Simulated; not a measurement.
# Si: a trial structure relaxed, part 3 of 4

The task: take a trial cell of Si to zero force and stress, then test the end with a random kick.

DFT PBE, scalar-relativistic, plane waves, PAW. Earlier steps stand in the parts before.

## 6. Kicked and relaxed without symmetry

Atoms are moved at random (σ = 0.15 Å a coordinate) and the cell is strained at random (σ = 1.5 % a component).

input.yaml

```yaml
crystal:
  lattice:
    - [0.0345747776, 0.017920859, 2.5861516294]
    - [-6.8031365459, -0.091325259, -0.088870873]
    - [3.2787011419, -9.1142107288, -0.0175377287]
  atoms:
    - { symbol: Si, position: [0.4398862287, 0.9366329542, 0.1441749447] }
    - { symbol: Si, position: [0.5633632489, 0.1183523193, 0.8743345265] }
    - { symbol: Si, position: [0.5054573325, 0.7443633176, 0.8717571995] }
    - { symbol: Si, position: [0.5262125931, 0.243391443, 0.1417732343] }
    - { symbol: Si, position: [0.4864063016, 0.8334981382, 0.3728160897] }
    - { symbol: Si, position: [0.5801152333, 0.1358368454, 0.6241872885] }
    - { symbol: Si, position: [0.3949863383, 0.4997568465, 0.6111117436] }
    - { symbol: Si, position: [0.5035727236, 0.4881681358, 0.3598449732] }
basis:
  ecutwfc: 420
kpoints:
  mp_grid: { grid: [8, 4, 4] }
hamiltonian:
  xc: pbe
scf:
  occupations: { method: gaussian, width: 0.2 }
  lower_state_search: "off"
output:
  forces: true
  stress: true
  eigenvalues: true
relax:
  adjacent_minimum: "off"
  f_tol: 0.025
  max_steps: 60
  cell: { stress_tol: 0.25 }
```

Command:

```
$ dft run input.yaml --threads 1 --pin off --max-ram 2560MiB --backend cpu --events-out ev --progress --plain --runs-dir out
```

Standard output:

```text
Warning: RAYON_NUM_THREADS=1 ignored (pool sized by the plan → 1); use --threads N
[... 8 set-up lines as earlier in the session ...]
Crystal: 8 atoms, lattice volume = 161.094 Å³
Basis set: ecut = 420 eV, 3157 PW (Γ), exchange–correlation on 36×96×144 points (8 copies of the dense FFT grid, shifted against one another)
Bands: 24, of which v1, the nominal top of the filled ones, is band 16 counted from 1 (15 counted from 0)
Symmetry: 1 space group operations
Space group: P1 (ITA 1), of the structure as read, at distance tolerance 5.4e-5 Å
k-points: 68 of 128 (time reversal used)
[... 6 set-up lines as earlier in the session ...]
SCF iter   1: F=—  HF=-5082.043394 eV  |F-HF|=—  |Δ(HF+E_count)|=         —  Δρ=3.37e-3  dr2=5.37e-2  ethr=1.77e-3  ⟨swp⟩=7.4  Hψ=9746  notcnv=0
preconditioner: auto → Kerker (q_TF=auto, 2.084 Å⁻¹)  [metal: Δε(μ)=0.004 eV  Ē_g=7.400 eV  σ=0.200 eV  W_gap=0.01  n_scr=24 (ndim 8)  ℏωp=16.5 eV  f_vac=0.004  D(μ)=3.51/eV (n_scr^D=20)]
SCF iter   2: F=—  HF=-5082.038649 eV  |F-HF|=—  |Δ(HF+E_count)|=   4.74e-3  Δρ=1.91e-3  dr2=1.36e-2  ethr=1.68e-4  ⟨swp⟩=1.0  Hψ=2176  notcnv=0
SCF iter   3: F=—  HF=-5082.037112 eV  |F-HF|=—  |Δ(HF+E_count)|=   1.54e-3  Δρ=3.08e-4  dr2=2.91e-4  ethr=4.26e-5  ⟨swp⟩=2.7  Hψ=2455  notcnv=0
SCF iter   4: F=—  HF=-5082.037179 eV  |F-HF|=—  |Δ(HF+E_count)|=   6.72e-5  Δρ=1.05e-4  dr2=6.08e-5  ethr=9.09e-7  ⟨swp⟩=2.5  Hψ=2515  notcnv=0
SCF iter   5: F=—  HF=-5082.037192 eV  |F-HF|=—  |Δ(HF+E_count)|=   1.30e-5  Δρ=4.34e-5  dr2=1.73e-5  ethr=1.90e-7  ⟨swp⟩=2.5  Hψ=2319  notcnv=0
SCF iter   6: F=—  HF=-5082.037199 eV  |F-HF|=—  |Δ(HF+E_count)|=   7.19e-6  Δρ=1.69e-5  dr2=2.75e-6  ethr=5.41e-8  ⟨swp⟩=2.3  Hψ=2353  notcnv=0
SCF iter   7: F=—  HF=-5082.037200 eV  |F-HF|=—  |Δ(HF+E_count)|=   7.81e-7  Δρ=6.46e-6  dr2=1.97e-7  ethr=8.61e-9  ⟨swp⟩=2.2  Hψ=2286  notcnv=0
SCF iter   8: F=-5082.037200 eV  HF=-5082.037200 eV  |F-HF|=4.64e-9  |Δ(HF+E_count)|=   8.51e-8  Δρ=1.87e-6  dr2=2.30e-8  ethr=3.13e-10  ⟨swp⟩=9.8  Hψ=8238  notcnv=0
SCF 1 converged in 8 iterations: F = -5082.037200 eV  dr2 = 2.30e-8
relax step   1: F+E_penalty+E_count = -5082.03719987 eV  Δ(F+E_penalty+E_count) = +0.000e0 eV  max|allowed force component| = 3.814e0 eV/Å  Δτ_max = 0.0000 Å  P = +0.858 GPa  Ω = 161.094 Å³  (8 SCF iters, dr2 threshold 1.00e-7 eV, accepted)
Crystal: 8 atoms, lattice volume = 157.778 Å³
Basis set: ecut = 420 eV, 3097 PW (Γ), exchange–correlation on 36×96×144 points (8 copies of the dense FFT grid, shifted against one another)
[... 2 set-up lines as earlier in the session ...]
iter 1 solved again at ethr=1.40e-3 eV; its pass at ethr=3.10e-3 eV (dr2=4.49e-1 eV) is discarded
SCF iter   1: F=—  HF=-5082.838276 eV  |F-HF|=—  |Δ(HF+E_count)|=         —  Δρ=9.77e-3  dr2=4.52e-1  ethr=1.40e-3  ⟨swp⟩=1.0  Hψ=10905  notcnv=0
preconditioner: auto → Kerker (q_TF=auto, 2.091 Å⁻¹)  [metal: Δε(μ)=0.014 eV  Ē_g=7.468 eV  σ=0.200 eV  W_gap=0.04  n_scr=24 (ndim 8)  ℏωp=16.7 eV  f_vac=0.001  D(μ)=4.08/eV (n_scr^D=24)]
SCF iter   2: F=—  HF=-5082.784940 eV  |F-HF|=—  |Δ(HF+E_count)|=   5.33e-2  Δρ=5.02e-3  dr2=7.31e-2  ethr=1.40e-3  ⟨swp⟩=1.0  Hψ=1632  notcnv=0
SCF iter   3: F=—  HF=-5082.773759 eV  |F-HF|=—  |Δ(HF+E_count)|=   1.12e-2  Δρ=1.03e-3  dr2=1.61e-3  ethr=2.28e-4  ⟨swp⟩=1.8  Hψ=2124  notcnv=0
SCF iter   4: F=—  HF=-5082.773792 eV  |F-HF|=—  |Δ(HF+E_count)|=   3.28e-5  Δρ=1.65e-4  dr2=9.95e-5  ethr=5.04e-6  ⟨swp⟩=2.4  Hψ=2745  notcnv=0
SCF iter   5: F=—  HF=-5082.773789 eV  |F-HF|=—  |Δ(HF+E_count)|=   3.01e-6  Δρ=5.59e-5  dr2=1.96e-5  ethr=3.11e-7  ⟨swp⟩=2.6  Hψ=2606  notcnv=0
SCF iter   6: F=—  HF=-5082.773797 eV  |F-HF|=—  |Δ(HF+E_count)|=   7.58e-6  Δρ=2.39e-5  dr2=3.38e-6  ethr=6.11e-8  ⟨swp⟩=2.5  Hψ=2594  notcnv=0
SCF iter   7: F=-5082.773798 eV  HF=-5082.773799 eV  |F-HF|=1.07e-7  |Δ(HF+E_count)|=   1.72e-6  Δρ=7.42e-6  dr2=4.74e-7  ethr=2.50e-9  ⟨swp⟩=8.5  Hψ=8914  notcnv=0
SCF 2 converged in 7 iterations: F = -5082.773798 eV  dr2 = 4.74e-7
relax step   2: F+E_penalty+E_count = -5082.77379840 eV  Δ(F+E_penalty+E_count) = -7.366e-1 eV  max|allowed force component| = 9.790e-1 eV/Å  Δτ_max = 0.1708 Å  P = +0.613 GPa  Ω = 157.778 Å³  energy of the carried Pulay correction = +3.979e-4 eV  (7 SCF iters, dr2 threshold 8.00e-7 eV, accepted)
Crystal: 8 atoms, lattice volume = 159.860 Å³
Basis set: ecut = 420 eV, 3135 PW (Γ), exchange–correlation on 36×96×144 points (8 copies of the dense FFT grid, shifted against one another)
iter 1 solved again at ethr=9.98e-4 eV; its pass at ethr=3.10e-3 eV (dr2=3.19e-1 eV) is discarded
SCF iter   1: F=—  HF=-5082.977725 eV  |F-HF|=—  |Δ(HF+E_count)|=         —  Δρ=9.12e-3  dr2=3.19e-1  ethr=9.98e-4  ⟨swp⟩=1.0  Hψ=11158  notcnv=0
preconditioner: auto → Kerker (q_TF=auto, 2.087 Å⁻¹)  [metal: Δε(μ)=0.009 eV  Ē_g=7.423 eV  σ=0.200 eV  W_gap=0.03  n_scr=24 (ndim 8)  ℏωp=16.6 eV  f_vac=0.000  D(μ)=3.76/eV (n_scr^D=22)]
SCF iter   2: F=—  HF=-5082.946721 eV  |F-HF|=—  |Δ(HF+E_count)|=   3.10e-2  Δρ=5.05e-3  dr2=6.21e-2  ethr=9.96e-4  ⟨swp⟩=1.0  Hψ=1632  notcnv=0
SCF iter   3: F=—  HF=-5082.939123 eV  |F-HF|=—  |Δ(HF+E_count)|=   7.60e-3  Δρ=8.45e-4  dr2=1.06e-3  ethr=1.94e-4  ⟨swp⟩=1.5  Hψ=2004  notcnv=0
SCF iter   4: F=—  HF=-5082.939207 eV  |F-HF|=—  |Δ(HF+E_count)|=   8.39e-5  Δρ=1.30e-4  dr2=3.87e-5  ethr=3.32e-6  ⟨swp⟩=2.6  Hψ=2788  notcnv=0
SCF iter   5: F=—  HF=-5082.939192 eV  |F-HF|=—  |Δ(HF+E_count)|=   1.51e-5  Δρ=3.24e-5  dr2=5.84e-6  ethr=1.21e-7  ⟨swp⟩=2.4  Hψ=2740  notcnv=0
SCF iter   6: F=—  HF=-5082.939194 eV  |F-HF|=—  |Δ(HF+E_count)|=   2.11e-6  Δρ=1.37e-5  dr2=1.11e-6  ethr=1.83e-8  ⟨swp⟩=2.6  Hψ=2604  notcnv=0
SCF iter   7: F=-5082.939194 eV  HF=-5082.939194 eV  |F-HF|=4.49e-9  |Δ(HF+E_count)|=   6.35e-7  Δρ=4.52e-6  dr2=1.17e-7  ethr=2.50e-9  ⟨swp⟩=7.7  Hψ=8260  notcnv=0
SCF 3 converged in 7 iterations: F = -5082.939194 eV  dr2 = 1.17e-7
relax step   3: F+E_penalty+E_count = -5082.93919441 eV  Δ(F+E_penalty+E_count) = -1.654e-1 eV  max|allowed force component| = 1.588e-1 eV/Å  Δτ_max = 0.1998 Å  P = -0.891 GPa  Ω = 159.860 Å³  energy of the carried Pulay correction = +1.471e-4 eV  (7 SCF iters, dr2 threshold 8.00e-7 eV, accepted)
[... from here on, the SCF cycles and remarks between the steps are left out ...]
relax step   4: F+E_penalty+E_count = -5082.96703129 eV  Δ(F+E_penalty+E_count) = -2.784e-2 eV  max|allowed force component| = 5.582e-2 eV/Å  Δτ_max = 0.0881 Å  P = +0.344 GPa  Ω = 157.993 Å³  energy of the carried Pulay correction = +3.719e-4 eV  (6 SCF iters, dr2 threshold 8.00e-7 eV, accepted)
relax step   5: F+E_penalty+E_count = -5082.99479104 eV  Δ(F+E_penalty+E_count) = -2.776e-2 eV  max|allowed force component| = 2.494e-1 eV/Å  Δτ_max = 0.0525 Å  P = +0.988 GPa  Ω = 156.399 Å³  energy of the carried Pulay correction = +5.658e-4 eV  (6 SCF iters, dr2 threshold 8.00e-7 eV, accepted)
relax step   6: F+E_penalty+E_count = -5083.02185126 eV  Δ(F+E_penalty+E_count) = -2.706e-2 eV  max|allowed force component| = 3.960e-1 eV/Å  Δτ_max = 0.0370 Å  P = +0.834 GPa  Ω = 154.332 Å³  energy of the carried Pulay correction = +8.203e-4 eV  (6 SCF iters, dr2 threshold 8.00e-7 eV, accepted)
relax step   7: F+E_penalty+E_count = -5083.07281254 eV  Δ(F+E_penalty+E_count) = -5.096e-2 eV  max|allowed force component| = 1.630e-1 eV/Å  Δτ_max = 0.1437 Å  P = -0.668 GPa  Ω = 154.209 Å³  energy of the carried Pulay correction = +8.356e-4 eV  (6 SCF iters, dr2 threshold 8.00e-7 eV, accepted)
relax step   8: F+E_penalty+E_count = -5083.14739568 eV  Δ(F+E_penalty+E_count) = -7.458e-2 eV  max|allowed force component| = 2.071e-1 eV/Å  Δτ_max = 0.1471 Å  P = -1.330 GPa  Ω = 151.093 Å³  energy of the carried Pulay correction = +1.226e-3 eV  (6 SCF iters, dr2 threshold 8.00e-7 eV, accepted)
relax step   9: F+E_penalty+E_count = -5083.29649720 eV  Δ(F+E_penalty+E_count) = -1.491e-1 eV  max|allowed force component| = 1.792e-1 eV/Å  Δτ_max = 0.1072 Å  P = -1.062 GPa  Ω = 146.044 Å³  energy of the carried Pulay correction = +1.875e-3 eV  (6 SCF iters, dr2 threshold 8.00e-7 eV, accepted)
relax step  10: F+E_penalty+E_count = -5083.35220270 eV  Δ(F+E_penalty+E_count) = -5.571e-2 eV  max|allowed force component| = 5.589e-1 eV/Å  Δτ_max = 0.0915 Å  P = +0.497 GPa  Ω = 141.376 Å³  energy of the carried Pulay correction = +2.495e-3 eV  (6 SCF iters, dr2 threshold 8.00e-7 eV, accepted)
relax step  11: F+E_penalty+E_count = -5083.55527177 eV  Δ(F+E_penalty+E_count) = -2.031e-1 eV  max|allowed force component| = 2.693e-1 eV/Å  Δτ_max = 0.2000 Å  P = +0.249 GPa  Ω = 135.349 Å³  energy of the carried Pulay correction = +3.324e-3 eV  (5 SCF iters, dr2 threshold 8.00e-7 eV, accepted)
relax step  12: F+E_penalty+E_count = -5083.57548732 eV  Δ(F+E_penalty+E_count) = -2.022e-2 eV  max|allowed force component| = 4.901e-1 eV/Å  Δτ_max = 0.1741 Å  P = +2.113 GPa  Ω = 130.233 Å³  energy of the carried Pulay correction = +4.055e-3 eV  (5 SCF iters, dr2 threshold 8.00e-7 eV, accepted)
relax step  13: F+E_penalty+E_count = -5083.79175253 eV  Δ(F+E_penalty+E_count) = -2.163e-1 eV  max|allowed force component| = 4.926e-1 eV/Å  Δτ_max = 0.1311 Å  P = +1.328 GPa  Ω = 125.963 Å³  energy of the carried Pulay correction = +4.685e-3 eV  (5 SCF iters, dr2 threshold 8.00e-7 eV, accepted)
relax step  14: F+E_penalty+E_count = -5084.01072130 eV  Δ(F+E_penalty+E_count) = -2.190e-1 eV  max|allowed force component| = 8.942e-1 eV/Å  Δτ_max = 0.1785 Å  P = +2.902 GPa  Ω = 119.727 Å³  energy of the carried Pulay correction = +5.640e-3 eV  (5 SCF iters, dr2 threshold 8.00e-7 eV, accepted)
relax step  15: F+E_penalty+E_count = -5084.11778489 eV  Δ(F+E_penalty+E_count) = -1.071e-1 eV  max|allowed force component| = 3.794e-1 eV/Å  Δτ_max = 0.1944 Å  P = +0.114 GPa  Ω = 121.387 Å³  energy of the carried Pulay correction = +5.381e-3 eV  (5 SCF iters, dr2 threshold 8.00e-7 eV, accepted)
relax step  16: F+E_penalty+E_count = -5084.25524420 eV  Δ(F+E_penalty+E_count) = -1.375e-1 eV  max|allowed force component| = 4.789e-2 eV/Å  Δτ_max = 0.2000 Å  P = +0.090 GPa  Ω = 121.099 Å³  energy of the carried Pulay correction = +5.426e-3 eV  (5 SCF iters, dr2 threshold 8.00e-7 eV, accepted)
relax step  17: F+E_penalty+E_count = -5084.25742042 eV  Δ(F+E_penalty+E_count) = -2.176e-3 eV  max|allowed force component| = 3.554e-3 eV/Å  Δτ_max = 0.0187 Å  P = +0.001 GPa  Ω = 121.208 Å³  energy of the carried Pulay correction = +5.409e-3 eV  (4 SCF iters, dr2 threshold 8.00e-7 eV, accepted)
Basis set: ecut = 420 eV, 2359 PW (Γ), exchange–correlation on 36×72×144 points (8 copies of the dense FFT grid, shifted against one another)
[... 1 set-up line as earlier in the session ...]
iter 1 solved again at ethr=4.14e-8 eV; its pass at ethr=3.10e-3 eV (dr2=1.32e-5 eV) is discarded
SCF iter   1: F=—  HF=-5084.265026 eV  |F-HF|=—  |Δ(HF+E_count)|=         —  Δρ=1.71e-4  dr2=3.17e-6  ethr=4.14e-8  ⟨swp⟩=3.1  Hψ=14636  notcnv=0
preconditioner: auto → Kerker (q_TF=auto, 2.185 Å⁻¹)  [metal: Δε(μ)=0.179 eV  Ē_g=8.203 eV  σ=0.200 eV  W_gap=0.42  n_scr=18 (ndim 8)  ℏωp=19.1 eV  f_vac=0.000  D(μ)=2.70/eV (n_scr^D=14)]
SCF iter   2: F=—  HF=-5084.264985 eV  |F-HF|=—  |Δ(HF+E_count)|=   4.15e-5  Δρ=9.09e-5  dr2=9.15e-7  ethr=9.89e-9  ⟨swp⟩=2.6  Hψ=2836  notcnv=0
SCF iter   3: F=—  HF=-5084.264996 eV  |F-HF|=—  |Δ(HF+E_count)|=   1.13e-5  Δρ=2.02e-6  dr2=2.20e-9  ethr=2.86e-9  ⟨swp⟩=2.0  Hψ=2727  notcnv=0
SCF iter   4: F=-5084.264996 eV  HF=-5084.264996 eV  |F-HF|=2.27e-11  |Δ(HF+E_count)|=   1.34e-9  Δρ=6.64e-7  dr2=3.24e-10  ethr=6.25e-12  ⟨swp⟩=5.9  Hψ=6378  notcnv=0
SCF 18 converged in 4 iterations: F = -5084.264996 eV  dr2 = 3.24e-10
relax step  18: F+E_penalty+E_count = -5084.26499620 eV  Δ(F+E_penalty+E_count) = -7.576e-3 eV  max|allowed force component| = 3.549e-3 eV/Å  Δτ_max = 0.0000 Å  P = +0.067 GPa  Ω = 121.208 Å³  stress off target by 1.55e-1 GPa  SCF on the basis re-selected at this cell (its energy is not comparable with the rows above)  (4 SCF iters)
basis re-selected at this cell: Δ(F+E_penalty+E_count) = -7.576e-3 eV, ΔP = +0.066 GPa vs the last step (what re-selecting the basis moved, of the pressure what is left beyond the Pulay correction that the steps carried, after the strain that the cell walked since its last selection, with what the two solves' SCF thresholds leave and, on support functions, any second-order correction that the steps lacked; it is no measure of the basis error at this ecutwfc). The dense FFT grid was sized anew with the basis: this SCF ran on 18×36×72 points, the steps before it on 18×48×72, so part of this shift can come from that change (see relax.cell in the input reference). This SCF's stress stands 1.55e-1 GPa from its target on what of the cell is left free (relax.cell.stress_tol is 2.50e-1 GPa) and its largest allowed force component is 3.55e-3 eV/Å (relax.f_tol is 2.50e-2 eV/Å): within both
SCF converged after 4 iterations
Free energy (F): -5084.264996 eV
Harris-Foulkes:  -5084.264996 eV  (|F-HF|=2.27e-11)
Internal energy: -5084.210941 eV  (E = F + TS)
E sigma→0 (E₀):  -5084.237969 eV
Entropy (-TS):   -0.054055 eV (-6.757 meV/atom)
Fermi energy:    9.632643 eV
--- Per-component energies (eV) ---
  E_band       = 137.815143
  E_kinetic    = 327.399686
  E_local      = -13.284697  (includes V_loc(G=0)·N_el)
  E_nonlocal   = 203.579634
  E_hartree    = 8.943204
  E_xc         = -446.427738
  E_vxc        = -380.685642  (∫ρ·V_xc dr)
  E_paw        = -4099.222192  (= ΣΔE_a)
  E_vpaw       = -17.080232  (= ΣTr[D̂ρ^β])
  E_aug_tail   = 0.000054  (compensation charges beyond the density's cutoff)
  E_ewald      = -1065.198892
  E_smearing   = -0.054055  (= −TS)
  E_closure    = -0.000000  (closes the sum)
  Σ components = -5084.264996   (vs F -5084.264996, Δ=0.00e0)
--- Forces (eV/Å), atoms counted from 1 ---
  atom   1  Si     0.00042939     0.00121520    -0.00138199
  atom   2  Si    -0.00332013    -0.00028988    -0.00330567
  atom   3  Si     0.00235643     0.00034714     0.00215039
  atom   4  Si     0.00140774     0.00308302     0.00354895
  atom   5  Si    -0.00127800    -0.00028933    -0.00029346
  atom   6  Si     0.00179345    -0.00244710    -0.00049765
  atom   7  Si    -0.00106567    -0.00249002    -0.00136681
  atom   8  Si    -0.00032302     0.00087095     0.00114649
  max |Σ_I F_I| component: 2.53e-7 eV/Å
--- Stress (GPa, compression-positive) ---
       -0.013091       0.015157       0.107534
        0.015157       0.128973      -0.015622
        0.107534      -0.015622       0.084388
  P = ⅓ Tr σ = 0.0668 GPa (0.668 kbar)
--- Band table (eV; the first three rows and the last of 68) ---
  k-point 0: bands = ["-4.0356", "-2.5634", "-2.5616", "1.0112", "2.3961", "2.4044", "2.8362", "3.4888", "3.5069", "5.2865", "5.2910", "6.0169", "6.0300", "9.0508", "9.0520", "10.7224", "10.7281", "13.2477", "13.2503", "14.9773", "15.0078", "15.8631", "15.9126", "17.1909"]
  k-point 1: bands = ["-3.9428", "-3.2036", "-1.7481", "0.2947", "2.1240", "2.8585", "3.2429", "3.7195", "3.9187", "4.3081", "5.2139", "6.4276", "6.7912", "7.0893", "9.1828", "11.1460", "11.9390", "12.3406", "14.7569", "14.9600", "15.2152", "15.3822", "15.5753", "16.0698"]
  k-point 2: bands = ["-3.6705", "-3.6592", "-0.7767", "-0.7754", "2.0318", "3.1576", "3.4948", "3.4970", "4.4956", "4.4978", "5.2896", "5.2900", "7.1576", "7.5555", "7.9173", "11.3914", "13.3360", "13.3465", "13.9210", "13.9230", "14.6783", "15.9187", "15.9224", "16.0938"]
  k-point 67: bands = ["1.0263", "1.0452", "1.6266", "1.9074", "3.1431", "3.2537", "5.1942", "5.1973", "7.1086", "7.1156", "7.7358", "7.7417", "7.9645", "7.9804", "8.0131", "8.0335", "8.4197", "8.6598", "8.8343", "9.0641", "9.8094", "10.3826", "11.6087", "11.6369"]
--- Relaxed structure (17 steps of the walk, 17 accepted, 1 SCFs on fresh bases) ---
  F+E_penalty+E_count = -5084.26499620 eV   max|allowed force component| = 3.549e-3 eV/Å   (the final SCF, on the basis selected at the relaxed cell)
  cell:  # Å, volume = 121.2084 Å³
    - [0.5902853548945943, -0.0022772006948977713, 2.5969733137592006]
    - [-5.1138189647168995, -0.00599261698134854, -1.5735591824944988]
    - [2.5740691125570994, -9.810130317036675, 0.7723395693855447]
  atoms:
    - { symbol: Si, position: [0.5286826024962112, 0.8123901571445638, 0.12485676498840217] }
    - { symbol: Si, position: [0.5425282942216576, 0.1871412020361527, 0.8749809566636907] }
    - { symbol: Si, position: [0.4577237826652073, 0.687735307972901, 0.8749699904688818] }
    - { symbol: Si, position: [0.4708100155963199, 0.31270229759695045, 0.12488233763944041] }
    - { symbol: Si, position: [0.507533182119592, 0.9373175348919026, 0.37504668521298296] }
    - { symbol: Si, position: [0.46489402346660913, 0.06287687028303768, 0.6250948366797633] }
    - { symbol: Si, position: [0.5358189694649257, 0.5623927995578312, 0.6250976969934098] }
    - { symbol: Si, position: [0.49200912996947693, 0.4374438305166598, 0.3750707313534283] }
```

Run time: 8.4 min. Hardware: 1 thread of Arm Neoverse V1, shared host; peak memory 0.54 GiB.

The steps of the relaxation:

| step | E - E(step 1) (eV/cell) | largest force component (eV/Å) | pressure (GPa) | volume (Å³) |
| --- | --- | --- | --- | --- |
| 1 | 0.0000 | 3.8142 | 0.86 | 161.09 |
| 2 | -0.7366 | 0.9790 | 0.61 | 157.78 |
| 3 | -0.9020 | 0.1588 | -0.89 | 159.86 |
| 4 | -0.9298 | 0.0558 | 0.34 | 157.99 |
| 5 | -0.9576 | 0.2494 | 0.99 | 156.40 |
| 6 | -0.9847 | 0.3960 | 0.83 | 154.33 |
| 7 | -1.0356 | 0.1630 | -0.67 | 154.21 |
| 8 | -1.1102 | 0.2071 | -1.33 | 151.09 |
| 9 | -1.2593 | 0.1792 | -1.06 | 146.04 |
| 10 | -1.3150 | 0.5589 | 0.50 | 141.38 |
| 11 | -1.5181 | 0.2693 | 0.25 | 135.35 |
| 12 | -1.5383 | 0.4901 | 2.11 | 130.23 |
| 13 | -1.7546 | 0.4926 | 1.33 | 125.96 |
| 14 | -1.9735 | 0.8942 | 2.90 | 119.73 |
| 15 | -2.0806 | 0.3794 | 0.11 | 121.39 |
| 16 | -2.2180 | 0.0479 | 0.09 | 121.10 |
| 17 | -2.2202 | 0.0036 | 0.00 | 121.21 |
| 18 | -2.2278 | 0.0035 | 0.07 | 121.21 |

Step 1 is the start. Step 18 repeats the geometry before it on a plane-wave basis chosen anew for that cell, so its energy need not be comparable with the rows above.

|  | before | after | change |
| --- | --- | --- | --- |
| a (Å) | 2.586 | 2.663 | +3.0 % |
| b (Å) | 6.804 | 5.350 | -21.4 % |
| c (Å) | 9.686 | 10.172 | +5.0 % |
| α (°) | 109.01 | 105.26 | -3.4 % |
| β (°) | 90.22 | 82.48 | -8.6 % |
| γ (°) | 91.52 | 119.91 | +31.0 % |
| volume (Å³/atom) | 20.14 | 15.15 | -24.8 % |
| shortest distance (Å) | 2.101 | 2.456 | +16.9 % |
| space group (0.01 Å) | P1 | Ima2 | changed |

Against the unmoved cell on the same mesh the energy changed by -167.5 meV/atom and the volume by -23.7 %. At a tolerance of 0.1 Å, which suits this loose relaxation, its space group is Imma. The end is relaxed again on a finer mesh, to see whether the gain is real. In a metal a coarse mesh leaves noise of tens of meV/atom between unlike cells.

## 7. The kicked end on a coarse mesh

The end of the kicked run is made exact in the group found at a tolerance of 0.05 Å and reduced to its primitive cell.

input.yaml

```yaml
crystal:
  lattice:
    - [-2.3189330086, 1.331607335, 9.8131522528]
    - [2.3189330086, -1.331607335, 9.8131522528]
    - [2.3189330086, 1.331607335, -9.8131522528]
  atoms:
    - { symbol: Si, position: [0.3415461852, 0.3124666078, 0.5290795774] }
    - { symbol: Si, position: [0.7307650237, 0.6875287037, 0.54323632] }
    - { symbol: Si, position: [0.1442923837, 0.1875287037, 0.45676368] }
    - { symbol: Si, position: [0.7833870305, 0.8124666078, 0.4709204226] }
    - { symbol: Si, position: [0.4456593073, 0.437561568, 0.5080977393] }
    - { symbol: Si, position: [0.5275089647, 0.5625856437, 0.464923321] }
    - { symbol: Si, position: [0.0976623227, 0.0625856437, 0.535076679] }
    - { symbol: Si, position: [0.9294638286, 0.937561568, 0.4919022607] }
basis:
  ecutwfc: 420
kpoints:
  mp_grid: { grid: [8, 8, 8] }
hamiltonian:
  xc: pbe
scf:
  occupations: { method: gaussian, width: 0.1 }
  lower_state_search: "off"
output:
  forces: true
  stress: true
  eigenvalues: true
```

Command:

```
$ dft run input.yaml --threads 1 --pin off --max-ram 2560MiB --backend cpu --events-out ev --progress --plain --runs-dir out
```

Standard output, cut to the lines that bear on the results:

```text
Warning: RAYON_NUM_THREADS=1 ignored (pool sized by the plan → 1); use --threads N
[...]
[... 3 set-up lines as earlier in the session ...]
[...]
Crystal: 8 atoms, lattice volume = 121.208 Å³
Basis set: ecut = 420 eV, 2355 PW (Γ), FFT grids on a1+a3, a2+a3, a3, exchange–correlation on 36×64×144 points (8 copies of the dense FFT grid, shifted against one another)
[...]
  atom   5  Si     0.00000000     0.00861944    -0.00025980
  atom   6  Si     0.00000000    -0.04495197     0.01693589
  atom   7  Si     0.00000000     0.04495197     0.01693589
  atom   8  Si     0.00000000    -0.00861944    -0.00025980
[...]
--- Stress (GPa, compression-positive) ---
       -1.485174       0.000000       0.000000
        0.000000       0.752270       0.000000
        0.000000       0.000000       1.202197
  P = ⅓ Tr σ = 0.1564 GPa (1.564 kbar)
--- Band table (eV; the first three rows and the last of 95) ---
[... band rows left out ...]
[...]
```

It took 23 s on 1 thread of Arm Neoverse V1, shared host; peak memory 0.46 GiB.

The probe gives pressure 0.2 GPa, largest force 0.05 eV/Å, gap on this mesh none (metal). The relaxation goes to the converged mesh at once.

(Part 3 of 4 ends here.)
